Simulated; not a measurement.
**Mo2C: which structure is lowest**

Which of 2 starting structures gives the lowest energy for Mo2C? Each is relaxed alike.

Computed with an electronic-structure code (DFT PBE, scalar-relativistic, plane waves, PAW, unless a step's input says otherwise).

## 1. The structure to begin with

The structure is trigonal, space group P-3m1 (No. 164). The conventional cell has a = 3.056 Å, b = 3.056 Å, c = 4.639 Å, α = 90.00°, β = 90.00°, γ = 120.00°. Around Mo (site symmetry 3m) lie 3 C at 2.11 Å. C (site symmetry -3m) is surrounded by 6 Mo at 2.11 Å.

Coordinates:

```cif
data_structure
_symmetry_space_group_name_H-M 'P-3m1'
_symmetry_Int_Tables_number 164
_cell_length_a 3.0560
_cell_length_b 3.0560
_cell_length_c 4.6390
_cell_angle_alpha 90.000
_cell_angle_beta 90.000
_cell_angle_gamma 120.000
_cell_volume 37.52
loop_
_atom_site_label
_atom_site_type_symbol
_atom_site_symmetry_multiplicity
_atom_site_Wyckoff_symbol
_atom_site_fract_x
_atom_site_fract_y
_atom_site_fract_z
_atom_site_occupancy
Mo1 Mo 2 d 0.33333 0.66667 0.24977 1
C1 C 1 b 0.00000 0.00000 0.50000 1
```

This is candidate A: structure listed in a database for this formula (P-3m1, No. 164).

## 2. Quick check of gap, pressure and forces (candidate A)

Input file input.yaml:

```yaml
crystal:
  lattice:
    - [3.0560497016, 0.0, 0.0]
    - [-1.5280248508, 2.6466166768, 0.0]
    - [0.0, 0.0, 4.63895685]
  atoms:
    - { symbol: Mo, position: [0.33333333, 0.66666667, 0.24976843] }
    - { symbol: Mo, position: [0.66666667, 0.33333333, 0.75023157] }
    - { symbol: C, position: [0.0, 0.0, 0.5] }
basis:
  ecutwfc: 420
kpoints:
  mp_grid: { grid: [6, 6, 4] }
hamiltonian:
  xc: pbe
scf:
  occupations: { method: gaussian, width: 0.1 }
  lower_state_search: "off"
output:
  forces: true
  stress: true
  eigenvalues: true
```

Started as:

```console
dft run input.yaml --threads 1 --pin off --max-ram 2560MiB --backend cpu --events-out ev --progress --plain --runs-dir out
```

Standard output (excerpt; [...] marks lines left out):

```text
Warning: RAYON_NUM_THREADS=1 ignored (pool sized by the plan → 1); use --threads N
[...]
Pseudopotentials: kind: paw
Pseudopotential: Mo, paw, valence charge 14, recommended cutoff 420 eV (normal), Mo.paw
Pseudopotential: C, paw, valence charge 4, recommended cutoff 420 eV (normal), C.paw
Functional definition: PBE
[...]
Crystal: 3 atoms, lattice volume = 37.521 Å³
Basis set: ecut = 420 eV, 735 PW (Γ), exchange–correlation on 48×48×64 points (8 copies of the dense FFT grid, shifted against one another)
Bands: 20, of which v1, the nominal top of the filled ones, is band 16 counted from 1 (15 counted from 0)
Symmetry: 12 space group operations
Space group: P-3m1 (ITA 164), of the structure as read, at distance tolerance 3.3e-5 Å
[...]
E sigma→0 (E₀):  -10163.224494 eV
Entropy (-TS):   -0.007746 eV (-2.582 meV/atom)
Fermi energy:    19.898364 eV
[...]
--- Forces (eV/Å), atoms counted from 1 ---
  atom   1  Mo     0.00000000     0.00000000     0.05517856
  atom   2  Mo    -0.00000000    -0.00000000    -0.05517856
  atom   3  C      0.00000000     0.00000000     0.00000000
[...]
--- Stress (GPa, compression-positive) ---
        1.483038       0.000000       0.000000
       -0.000000       1.483038      -0.000000
        0.000000      -0.000000       2.559957
  P = ⅓ Tr σ = 1.8420 GPa (18.420 kbar)
--- Band table (eV; the first three rows and the last of 24) ---
  k-point 0: bands = ["-41.7328", "-41.5681", "-16.2796", "-15.5818", "-15.5818", "-15.4345", "-15.4345", "-15.2667", "6.7838", "12.6225", "14.8279", "14.8279", "17.3661", "18.5799", "18.6031", "18.6031", "18.8008", "18.8008", "20.3942", "20.3942"]
[...]
```

Wall time 1.3 s (1 thread of Arm Neoverse V1, shared host); peak memory 0.28 GiB.

Read-out: pressure 1.8 GPa, largest force 0.06 eV/Å, gap on this mesh none (metal). By this gap the next run takes a mesh of 18×18×10.

## 3. The relaxation (candidate A)

input.yaml: that of step 2 with these lines changed.

```diff
@@ -12,3 +12,3 @@
 kpoints:
-  mp_grid: { grid: [6, 6, 4] }
+  mp_grid: { grid: [18, 18, 10] }
 hamiltonian:
@@ -17,3 +17,2 @@
   occupations: { method: gaussian, width: 0.1 }
-  lower_state_search: "off"
 output:
@@ -22 +21,6 @@
   eigenvalues: true
+relax:
+  adjacent_minimum: "off"
+  f_tol: 0.01
+  max_steps: 80
+  cell: { stress_tol: 0.05 }
```

Started as:

```console
dft run input.yaml --threads 1 --pin off --max-ram 2560MiB --backend cpu --events-out ev --progress --plain --runs-dir out
```

Standard output:

```text
Warning: RAYON_NUM_THREADS=1 ignored (pool sized by the plan → 1); use --threads N
Engine: dft, aarch64-unknown-linux-gnu
[... 4 set-up lines as earlier in the session ...]
  parameter kappa = 0.804
  parameter beta = 0.06672455060314922
  exchange = pbe_x(kappa = kappa, mu = beta*pi^2/3)
  correlation = pbe_c(beta = beta)
Crystal: 3 atoms, lattice volume = 37.521 Å³
Basis set: ecut = 420 eV, 735 PW (Γ), exchange–correlation on 48×48×64 points (8 copies of the dense FFT grid, shifted against one another)
Bands: 20, of which v1, the nominal top of the filled ones, is band 16 counted from 1 (15 counted from 0)
[... 2 set-up lines as earlier in the session ...]
k-points: 330 of 3240
Non-local potential: Mo, projectors of the file, l = 0: 3, l = 1: 2, l = 2: 2, l = 3: 1
Non-local potential: C, projectors of the file, l = 0: 2, l = 1: 2, l = 2: 1
PAW form: soft (Blöchl's): semilocal exchange-correlation on the pseudo side does not see the compensation charge
PAW one-centre angular grid: Mo, 590 points (default); XC on 64 Gauss nodes
PAW one-centre angular grid: C, 110 points (default); XC on 64 Gauss nodes
Initial density: superposition of atomic densities (neutral atoms: chi_scale 0, normalization atom), corrected by the library's trained network
Initial wavefunctions: pseudopotential atomic-orbital guess
Functional: x = pbe(κ = 0.804, μ = 0.2195149727645171), c = pbe(β = 0.06672455060314922)
SCF iter   1: F=—  HF=-10163.207525 eV  |F-HF|=—  |Δ(HF+E_count)|=         —  Δρ=5.32e-3  dr2=7.03e-3  ethr=1.77e-3  ⟨swp⟩=5.1  Hψ=29838  notcnv=0
preconditioner: auto → none  [metal: Δε(μ)=0.009 eV  Ē_g=6.336 eV  σ=0.100 eV  W_gap=0.05  n_scr=8 (ndim 8)  ℏωp=24.2 eV  f_vac=0.000  D(μ)=1.34/eV (n_scr^D=8)  sad-step TF]
SCF iter   2: F=—  HF=-10163.207230 eV  |F-HF|=—  |Δ(HF+E_count)|=   2.95e-4  Δρ=3.00e-3  dr2=2.12e-3  ethr=2.20e-5  ⟨swp⟩=1.2  Hψ=9403  notcnv=0
SCF iter   3: F=—  HF=-10163.207335 eV  |F-HF|=—  |Δ(HF+E_count)|=   1.05e-4  Δρ=3.17e-4  dr2=6.06e-5  ethr=6.63e-6  ⟨swp⟩=2.0  Hψ=8358  notcnv=0
SCF iter   4: F=—  HF=-10163.207358 eV  |F-HF|=—  |Δ(HF+E_count)|=   2.29e-5  Δρ=1.46e-4  dr2=2.49e-5  ethr=1.89e-7  ⟨swp⟩=2.1  Hψ=10867  notcnv=0
SCF iter   5: F=—  HF=-10163.207352 eV  |F-HF|=—  |Δ(HF+E_count)|=   5.69e-6  Δρ=3.97e-5  dr2=9.18e-7  ethr=7.79e-8  ⟨swp⟩=2.0  Hψ=8779  notcnv=0
SCF iter   6: F=-10163.207352 eV  HF=-10163.207352 eV  |F-HF|=3.70e-8  |Δ(HF+E_count)|=   7.00e-8  Δρ=8.96e-6  dr2=5.06e-8  ethr=3.13e-10  ⟨swp⟩=6.3  Hψ=28614  notcnv=0
SCF 1 converged in 6 iterations: F = -10163.207352 eV  dr2 = 5.06e-8
relax step   1: F+E_penalty+E_count = -10163.20735221 eV  Δ(F+E_penalty+E_count) = +0.000e0 eV  max|allowed force component| = 2.291e-2 eV/Å  Δτ_max = 0.0000 Å  P = +1.879 GPa  Ω = 37.521 Å³  (6 SCF iters, dr2 threshold 1.00e-7 eV, accepted)
Crystal: 3 atoms, lattice volume = 38.214 Å³
Basis set: ecut = 420 eV, 747 PW (Γ), exchange–correlation on 48×48×64 points (8 copies of the dense FFT grid, shifted against one another)
Initial density: handed on by an earlier stage of this run
Initial wavefunctions: those handed on with the density
iter 1 solved again at ethr=5.45e-6 eV; its pass at ethr=3.10e-3 eV (dr2=1.74e-3 eV) is discarded
SCF iter   1: F=—  HF=-10163.199886 eV  |F-HF|=—  |Δ(HF+E_count)|=         —  Δρ=2.50e-3  dr2=1.82e-3  ethr=5.45e-6  ⟨swp⟩=2.0  Hψ=41566  notcnv=0
preconditioner: auto → none  [metal: Δε(μ)=0.004 eV  Ē_g=6.259 eV  σ=0.100 eV  W_gap=0.02  n_scr=8 (ndim 8)  ℏωp=24.0 eV  f_vac=0.000  D(μ)=1.42/eV (n_scr^D=8)]
SCF iter   2: F=—  HF=-10163.199697 eV  |F-HF|=—  |Δ(HF+E_count)|=   1.89e-4  Δρ=1.06e-3  dr2=1.84e-4  ethr=5.45e-6  ⟨swp⟩=2.0  Hψ=8549  notcnv=0
SCF iter   3: F=—  HF=-10163.199767 eV  |F-HF|=—  |Δ(HF+E_count)|=   6.94e-5  Δρ=4.28e-4  dr2=5.84e-5  ethr=5.74e-7  ⟨swp⟩=2.0  Hψ=8889  notcnv=0
SCF iter   4: F=—  HF=-10163.199768 eV  |F-HF|=—  |Δ(HF+E_count)|=   1.68e-6  Δρ=1.42e-4  dr2=1.08e-5  ethr=1.83e-7  ⟨swp⟩=2.2  Hψ=10108  notcnv=0
iter 5 did not close the SCF: its close was put off for the readings that it lacked (scf_convergence_deferred on its scf_iter line)
SCF iter   5: F=-10163.199767 eV  HF=-10163.199767 eV  |F-HF|=1.47e-8  |Δ(HF+E_count)|=   1.72e-6  Δρ=3.10e-5  dr2=1.05e-7  ethr=3.36e-8  ⟨swp⟩=2.0  Hψ=8979  notcnv=0
SCF iter   6: F=-10163.199767 eV  HF=-10163.199767 eV  |F-HF|=1.18e-9  |Δ(HF+E_count)|=   3.96e-8  Δρ=5.04e-6  dr2=2.19e-9  ethr=3.29e-10  ⟨swp⟩=2.0  Hψ=24439  notcnv=0
SCF 2 converged in 6 iterations: F = -10163.199767 eV  dr2 = 2.19e-9
relax step   2: F+E_penalty+E_count = -10163.19976673 eV  Δ(F+E_penalty+E_count) = +7.585e-3 eV  max|allowed force component| = 2.606e-1 eV/Å  Δτ_max = 0.0137 Å  P = -2.350 GPa  Ω = 38.214 Å³  energy of the carried Pulay correction = -7.558e-4 eV  (6 SCF iters, dr2 threshold 3.00e-7 eV, rejected (line search))
Crystal: 3 atoms, lattice volume = 37.764 Å³
iter 1 solved again at ethr=1.81e-6 eV; its pass at ethr=3.10e-3 eV (dr2=5.80e-4 eV) is discarded
SCF iter   1: F=—  HF=-10163.208656 eV  |F-HF|=—  |Δ(HF+E_count)|=         —  Δρ=1.68e-3  dr2=5.75e-4  ethr=1.81e-6  ⟨swp⟩=2.4  Hψ=43462  notcnv=0
preconditioner: auto → none  [metal: Δε(μ)=0.006 eV  Ē_g=6.318 eV  σ=0.100 eV  W_gap=0.03  n_scr=8 (ndim 8)  ℏωp=24.2 eV  f_vac=0.000  D(μ)=1.36/eV (n_scr^D=8)]
SCF iter   2: F=—  HF=-10163.208629 eV  |F-HF|=—  |Δ(HF+E_count)|=   2.68e-5  Δρ=7.98e-4  dr2=8.48e-5  ethr=1.80e-6  ⟨swp⟩=2.8  Hψ=10043  notcnv=0
SCF iter   3: F=—  HF=-10163.208681 eV  |F-HF|=—  |Δ(HF+E_count)|=   5.25e-5  Δρ=1.74e-4  dr2=6.05e-6  ethr=2.65e-7  ⟨swp⟩=2.0  Hψ=11086  notcnv=0
SCF iter   4: F=—  HF=-10163.208682 eV  |F-HF|=—  |Δ(HF+E_count)|=   2.89e-7  Δρ=2.50e-5  dr2=1.59e-7  ethr=1.89e-8  ⟨swp⟩=2.0  Hψ=9268  notcnv=0
SCF iter   5: F=—  HF=-10163.208681 eV  |F-HF|=—  |Δ(HF+E_count)|=   1.87e-7  Δρ=1.05e-5  dr2=1.18e-7  ethr=4.96e-10  ⟨swp⟩=2.2  Hψ=11182  notcnv=0
SCF iter   6: F=—  HF=-10163.208681 eV  |F-HF|=—  |Δ(HF+E_count)|=   2.69e-8  Δρ=3.52e-6  dr2=9.46e-10  ethr=3.69e-10  ⟨swp⟩=2.0  Hψ=9184  notcnv=0
SCF iter   7: F=-10163.208681 eV  HF=-10163.208681 eV  |F-HF|=7.28e-12  |Δ(HF+E_count)|=  4.60e-10  Δρ=2.24e-7  dr2=1.16e-11  ethr=1.00e-12  ⟨swp⟩=4.8  Hψ=33714  notcnv=0
SCF 3 converged in 7 iterations: F = -10163.208681 eV  dr2 = 1.16e-11
relax step   3: F+E_penalty+E_count = -10163.20868139 eV  Δ(F+E_penalty+E_count) = -1.329e-3 eV  max|allowed force component| = 3.838e-2 eV/Å  Δτ_max = 0.0024 Å  P = +0.111 GPa  Ω = 37.764 Å³  energy of the carried Pulay correction = -2.670e-4 eV  (7 SCF iters, accepted)
Crystal: 3 atoms, lattice volume = 37.768 Å³
iter 1 solved again at ethr=1.71e-7 eV; its pass at ethr=3.10e-3 eV (dr2=5.47e-5 eV) is discarded
SCF iter   1: F=—  HF=-10163.208706 eV  |F-HF|=—  |Δ(HF+E_count)|=         —  Δρ=2.56e-4  dr2=4.29e-5  ethr=1.71e-7  ⟨swp⟩=1.1  Hψ=32262  notcnv=0
preconditioner: auto → none  [metal: Δε(μ)=0.004 eV  Ē_g=6.310 eV  σ=0.100 eV  W_gap=0.02  n_scr=8 (ndim 8)  ℏωp=24.2 eV  f_vac=0.000  D(μ)=1.36/eV (n_scr^D=8)]
SCF iter   2: F=—  HF=-10163.208729 eV  |F-HF|=—  |Δ(HF+E_count)|=   2.28e-5  Δρ=9.03e-5  dr2=5.05e-6  ethr=1.34e-7  ⟨swp⟩=2.0  Hψ=9268  notcnv=0
SCF iter   3: F=—  HF=-10163.208728 eV  |F-HF|=—  |Δ(HF+E_count)|=   1.04e-6  Δρ=4.67e-5  dr2=5.45e-7  ethr=1.58e-8  ⟨swp⟩=2.0  Hψ=9468  notcnv=0
iter 4 did not close the SCF: its close was put off for the readings that it lacked (scf_convergence_deferred on its scf_iter line)
SCF iter   4: F=-10163.208728 eV  HF=-10163.208728 eV  |F-HF|=1.20e-8  |Δ(HF+E_count)|=   6.49e-9  Δρ=1.97e-5  dr2=4.63e-8  ethr=1.70e-9  ⟨swp⟩=2.0  Hψ=8652  notcnv=0
iter 5 did not close the SCF: its close was put off for the readings that it lacked (scf_convergence_deferred on its scf_iter line)
SCF iter   5: F=-10163.208728 eV  HF=-10163.208728 eV  |F-HF|=5.60e-10  |Δ(HF+E_count)|=   1.57e-8  Δρ=3.63e-6  dr2=1.50e-9  ethr=1.45e-10  ⟨swp⟩=2.7  Hψ=9442  notcnv=0
SCF iter   6: F=-10163.208728 eV  HF=-10163.208728 eV  |F-HF|=9.09e-12  |Δ(HF+E_count)|=  7.22e-10  Δρ=4.88e-7  dr2=1.83e-11  ethr=4.70e-12  ⟨swp⟩=1.0  Hψ=20034  notcnv=0
SCF 4 converged in 6 iterations: F = -10163.208728 eV  dr2 = 1.83e-11
relax step   4: F+E_penalty+E_count = -10163.20872772 eV  Δ(F+E_penalty+E_count) = -4.633e-5 eV  max|allowed force component| = 8.873e-4 eV/Å  Δτ_max = 0.0012 Å  P = -0.023 GPa  Ω = 37.768 Å³  energy of the carried Pulay correction = -2.706e-4 eV  (6 SCF iters, dr2 threshold 9.21e-8 eV, accepted)
Initial wavefunctions: pseudopotential atomic-orbital guess (no wavefunctions were taken with the density)
iter 1 solved again at ethr=8.67e-8 eV; its pass at ethr=3.10e-3 eV (dr2=2.77e-5 eV) is discarded
SCF iter   1: F=—  HF=-10163.208963 eV  |F-HF|=—  |Δ(HF+E_count)|=         —  Δρ=7.26e-5  dr2=7.62e-8  ethr=8.67e-8  ⟨swp⟩=3.4  Hψ=45894  notcnv=0
preconditioner: auto → none  [metal: Δε(μ)=0.004 eV  Ē_g=6.312 eV  σ=0.100 eV  W_gap=0.02  n_scr=8 (ndim 8)  ℏωp=24.2 eV  f_vac=0.000  D(μ)=1.36/eV (n_scr^D=8)]
SCF iter   2: F=—  HF=-10163.208996 eV  |F-HF|=—  |Δ(HF+E_count)|=   3.28e-5  Δρ=3.62e-5  dr2=1.62e-8  ethr=2.38e-10  ⟨swp⟩=2.0  Hψ=10606  notcnv=0
SCF iter   3: F=—  HF=-10163.208996 eV  |F-HF|=—  |Δ(HF+E_count)|=   9.50e-7  Δρ=4.71e-6  dr2=3.07e-9  ethr=5.05e-11  ⟨swp⟩=2.0  Hψ=8887  notcnv=0
SCF iter   4: F=—  HF=-10163.208997 eV  |F-HF|=—  |Δ(HF+E_count)|=   1.33e-8  Δρ=7.74e-7  dr2=2.76e-10  ethr=9.60e-12  ⟨swp⟩=2.0  Hψ=9297  notcnv=0
iter 5 did not close the SCF: its close was put off for the readings that it lacked (scf_convergence_deferred on its scf_iter line)
SCF iter   5: F=-10163.208997 eV  HF=-10163.208997 eV  |F-HF|=2.18e-11  |Δ(HF+E_count)|=  1.38e-10  Δρ=2.50e-7  dr2=4.78e-12  ethr=1.00e-12  ⟨swp⟩=2.0  Hψ=8998  notcnv=0
SCF iter   6: F=-10163.208997 eV  HF=-10163.208997 eV  |F-HF|=1.82e-12  |Δ(HF+E_count)|=  2.00e-11  Δρ=4.81e-8  dr2=2.30e-13  ethr=1.00e-12  ⟨swp⟩=4.0  Hψ=26045  notcnv=0
SCF 5 converged in 6 iterations: F = -10163.208997 eV  dr2 = 2.30e-13
relax step   5: F+E_penalty+E_count = -10163.20899651 eV  Δ(F+E_penalty+E_count) = -2.688e-4 eV  max|allowed force component| = 8.437e-4 eV/Å  Δτ_max = 0.0000 Å  P = -0.016 GPa  Ω = 37.768 Å³  stress off target by 4.19e-2 GPa  SCF on the basis re-selected at this cell (its energy is not comparable with the rows above)  (6 SCF iters)
basis re-selected at this cell: Δ(F+E_penalty+E_count) = -2.688e-4 eV, ΔP = +0.007 GPa vs the last step (what re-selecting the basis moved, of the pressure what is left beyond the Pulay correction that the steps carried, after the strain that the cell walked since its last selection, with what the two solves' SCF thresholds leave and, on support functions, any second-order correction that the steps lacked; it is no measure of the basis error at this ecutwfc). This SCF's stress stands 4.19e-2 GPa from its target on what of the cell is left free (relax.cell.stress_tol is 5.00e-2 GPa) and its largest allowed force component is 8.44e-4 eV/Å (relax.f_tol is 1.00e-2 eV/Å): within both
SCF converged after 6 iterations
Free energy (F): -10163.208997 eV
Harris-Foulkes:  -10163.208997 eV  (|F-HF|=1.82e-12)
Internal energy: -10163.202199 eV  (E = F + TS)
E sigma→0 (E₀):  -10163.205598 eV
Entropy (-TS):   -0.006797 eV (-2.266 meV/atom)
Fermi energy:    19.710596 eV
--- Per-component energies (eV) ---
  E_band       = -119.006883
  E_kinetic    = 970.878715
  E_local      = -1751.214330  (includes V_loc(G=0)·N_el)
  E_nonlocal   = 310.899747
  E_hartree    = 581.104392
  E_xc         = -415.806807
  E_vxc        = -518.680128  (∫ρ·V_xc dr)
  E_paw        = -6500.762061  (= ΣΔE_a)
  E_vpaw       = -293.099734  (= ΣTr[D̂ρ^β])
  E_aug_tail   = 0.000064  (compensation charges beyond the density's cutoff)
  E_ewald      = -3358.301919
  E_smearing   = -0.006797  (= −TS)
  E_closure    = -0.000000  (closes the sum)
  Σ components = -10163.208997   (vs F -10163.208997, Δ=0.00e0)
--- Forces (eV/Å), atoms counted from 1 ---
  atom   1  Mo    -0.00000000     0.00000000    -0.00084372
  atom   2  Mo    -0.00000000    -0.00000000     0.00084372
  atom   3  C      0.00000000    -0.00000000     0.00000000
  max |Σ_I F_I| component: 3.70e-17 eV/Å
--- Stress (GPa, compression-positive) ---
       -0.041866       0.000000      -0.000000
        0.000000      -0.041866       0.000000
       -0.000000       0.000000       0.035959
  P = ⅓ Tr σ = -0.0159 GPa (-0.159 kbar)
--- Band table (eV; the first three rows and the last of 330) ---
  k-point 0: bands = ["-41.8891", "-41.7306", "-16.4281", "-15.7349", "-15.7349", "-15.5928", "-15.5928", "-15.4424", "6.6620", "12.5148", "14.7190", "14.7190", "17.1937", "18.4104", "18.4620", "18.4620", "18.6703", "18.6703", "20.2425", "20.2425"]
  k-point 1: bands = ["-41.8853", "-41.7345", "-16.4057", "-15.7315", "-15.7315", "-15.5963", "-15.5963", "-15.4677", "6.6974", "12.4934", "14.6868", "14.6868", "17.1771", "18.3094", "18.3515", "18.3515", "18.7882", "18.7882", "20.3819", "20.3819"]
  k-point 2: bands = ["-41.8743", "-41.7458", "-16.3404", "-15.7214", "-15.7214", "-15.6064", "-15.6064", "-15.5402", "6.7928", "12.4313", "14.6081", "14.6081", "17.1357", "18.0919", "18.1093", "18.1093", "19.1261", "19.1261", "20.6800", "20.6800"]
  k-point 329: bands = ["-41.7406", "-41.7406", "-16.2440", "-16.2440", "-16.0940", "-16.0233", "-15.6111", "-15.6111", "7.8870", "13.3758", "13.3758", "14.6855", "17.1699", "17.5693", "17.5693", "19.1796", "20.1492", "20.1492", "22.8629", "22.8629"]
--- Relaxed structure (4 steps of the walk, 3 accepted, 1 SCFs on fresh bases) ---
  F+E_penalty+E_count = -10163.20899651 eV   max|allowed force component| = 8.437e-4 eV/Å   (the final SCF, on the basis selected at the relaxed cell)
  cell:  # Å, volume = 37.7675 Å³
    - [3.059617340281109, 0.0, 0.0]
    - [-1.5298086701405544, 2.6497063425428173, 3.2481268841072966e-33]
    - [0.0, 5.693276472843392e-33, 4.658579098514647]
  atoms:
    - { symbol: Mo, position: [0.3333333333333333, 0.6666666666666666, 0.2500167359289895] }
    - { symbol: Mo, position: [0.6666666666666666, 0.3333333333333333, 0.7499832640710107] }
    - { symbol: C, position: [7.814688000385539e-36, 1.2128251396489696e-35, 0.5000000000000001] }
```

Wall time 81 s (1 thread of Arm Neoverse V1, shared host); peak memory 0.48 GiB.

Step by step:

| step | energy from step 1 (eV/cell) | largest force component (eV/Å) | pressure (GPa) | volume (Å³) |
| --- | --- | --- | --- | --- |
| 1 | 0.0000 | 0.0229 | 1.88 | 37.52 |
| 2 | 0.0076 | 0.2606 | -2.35 | 38.21 |
| 3 | -0.0013 | 0.0384 | 0.11 | 37.76 |
| 4 | -0.0014 | 0.0009 | -0.02 | 37.77 |
| 5 | -0.0016 | 0.0008 | -0.02 | 37.77 |

Step 1 is the start. Step 5 repeats the geometry before it on a plane-wave basis chosen anew for that cell, so its energy need not be comparable with the rows above. Step 2 was tried and not accepted.

|  | before | after | change |
| --- | --- | --- | --- |
| a (Å) | 3.056 | 3.060 | +0.1 % |
| b (Å) | 3.056 | 3.060 | +0.1 % |
| c (Å) | 4.639 | 4.659 | +0.4 % |
| volume (Å³/atom) | 12.51 | 12.59 | +0.7 % |
| shortest distance (Å) | 2.112 | 2.116 | +0.2 % |
| space group (0.01 Å) | P-3m1 | P-3m1 | same |

Forces and stress were held to the start's 12 operations: a distortion of lower symmetry was not tested.

## 4. Changing settings: mp_grid.grid [9, 9, 5], xc r2scan

Input file input.yaml:

```yaml
crystal:
  lattice:
    - [3.0596173403, 0.0, 0.0]
    - [-1.5298086701, 2.6497063425, 0.0]
    - [0.0, 0.0, 4.6585790985]
  atoms:
    - { symbol: Mo, position: [0.3333333333, 0.6666666667, 0.2500167359] }
    - { symbol: Mo, position: [0.6666666667, 0.3333333333, 0.7499832641] }
    - { symbol: C, position: [0.0, 0.0, 0.5] }
basis:
  ecutwfc: 420
kpoints:
  mp_grid: { grid: [9, 9, 5] }
hamiltonian:
  xc: r2scan
scf:
  occupations: { method: gaussian, width: 0.1 }
output:
  forces: true
  eigenvalues: true
  stress: true
```

Started as:

```console
dft run input.yaml --threads 1 --pin off --max-ram 2560MiB --backend cpu --events-out ev --progress --plain --runs-dir out
```

Standard output (excerpt; [...] marks lines left out):

```text
Warning: basis.ecutwfc = 420 eV is below the records' recommended 500 eV, and the density's cutoff is lower with it unless basis.ecutrho_ratio is high enough to keep the records' density cutoff: compare with a run at a higher cutoff
Warning: RAYON_NUM_THREADS=1 ignored (pool sized by the plan → 1); use --threads N
[...]
[... 1 set-up line as earlier in the session ...]
Pseudopotential: Mo, paw, valence charge 14, recommended cutoff 500 eV (meta_gga), Mo.paw
Pseudopotential: C, paw, valence charge 4, recommended cutoff 500 eV (meta_gga), C.paw
Functional definition: r2SCAN
[...]
  atom   2  Mo    -0.00000000    -0.00000000    -0.07947739
  atom   3  C     -0.00000000     0.00000000     0.00000000
[...]
--- Stress (GPa, compression-positive) ---
       -2.169485      -0.000000       0.000000
       -0.000000      -2.169485      -0.000000
        0.000000      -0.000000      -2.671704
  P = ⅓ Tr σ = -2.3369 GPa (-23.369 kbar)
--- Band table (eV; the first three rows and the last of 50) ---
  k-point 0: bands = ["-43.8795", "-43.7050", "-17.7129", "-16.9657", "-16.9657", "-16.8160", "-16.8160", "-16.6566", "5.8309", "12.1979", "14.4627", "14.4627", "16.9167", "18.4307", "18.4683", "18.4683", "18.6406", "18.6406", "20.3310", "20.3310"]
[...]
```

Wall time 5.7 s (1 thread of Arm Neoverse V1, shared host); peak memory 0.38 GiB.

| run | ending | energy change | pressure (GPa) | gap (eV) | force (eV/Å) | cycles | time |
| --- | --- | --- | --- | --- | --- | --- | --- |
| step 3 | converged | - | 0.0 | 0.00 | 0.00 | - | 81 s |
| variant | converged | not comparable | -2.3 | 0.00 | 0.08 | 7 | 5.7 s |

After a change of functional the difference of the totals has no physical meaning; the pressure goes from 0.0 to -2.3 GPa and the largest force goes from 0.00 to 0.08 eV/Å. The k-point mesh changed too. The cutoff is under what these potentials recommend, as the log warns, so basis error is mixed in.

## 5. Candidate B: anatase type (I4_1/amd, No. 141)

It takes space group I4_1/amd (No. 141, tetragonal). The conventional cell has a = 3.938 Å, b = 3.938 Å, c = 9.900 Å, α = 90.00°, β = 90.00°, γ = 90.00°. Mo (site symmetry 2mm) is surrounded by 3 C at 2.02 to 2.05 Å. C (site symmetry -4m2) has 6 Mo at 2.02 to 2.05 Å as nearest neighbours.

```cif
data_structure
_symmetry_space_group_name_H-M 'P 1'
_symmetry_Int_Tables_number 1
_cell_length_a 5.6796
_cell_length_b 5.6796
_cell_length_c 5.6796
_cell_angle_alpha 139.426
_cell_angle_beta 139.426
_cell_angle_gamma 58.726
_cell_volume 76.78
loop_
_atom_site_label
_atom_site_type_symbol
_atom_site_fract_x
_atom_site_fract_y
_atom_site_fract_z
_atom_site_occupancy
Mo1 Mo 0.20660 0.20660 0.00000 1
Mo2 Mo 0.95660 0.45660 0.50000 1
Mo3 Mo 0.54340 0.04340 0.50000 1
Mo4 Mo 0.79340 0.79340 0.00000 1
C1 C 0.00000 0.00000 0.00000 1
C2 C 0.75000 0.25000 0.50000 1
```

[end of part 1 of 4]
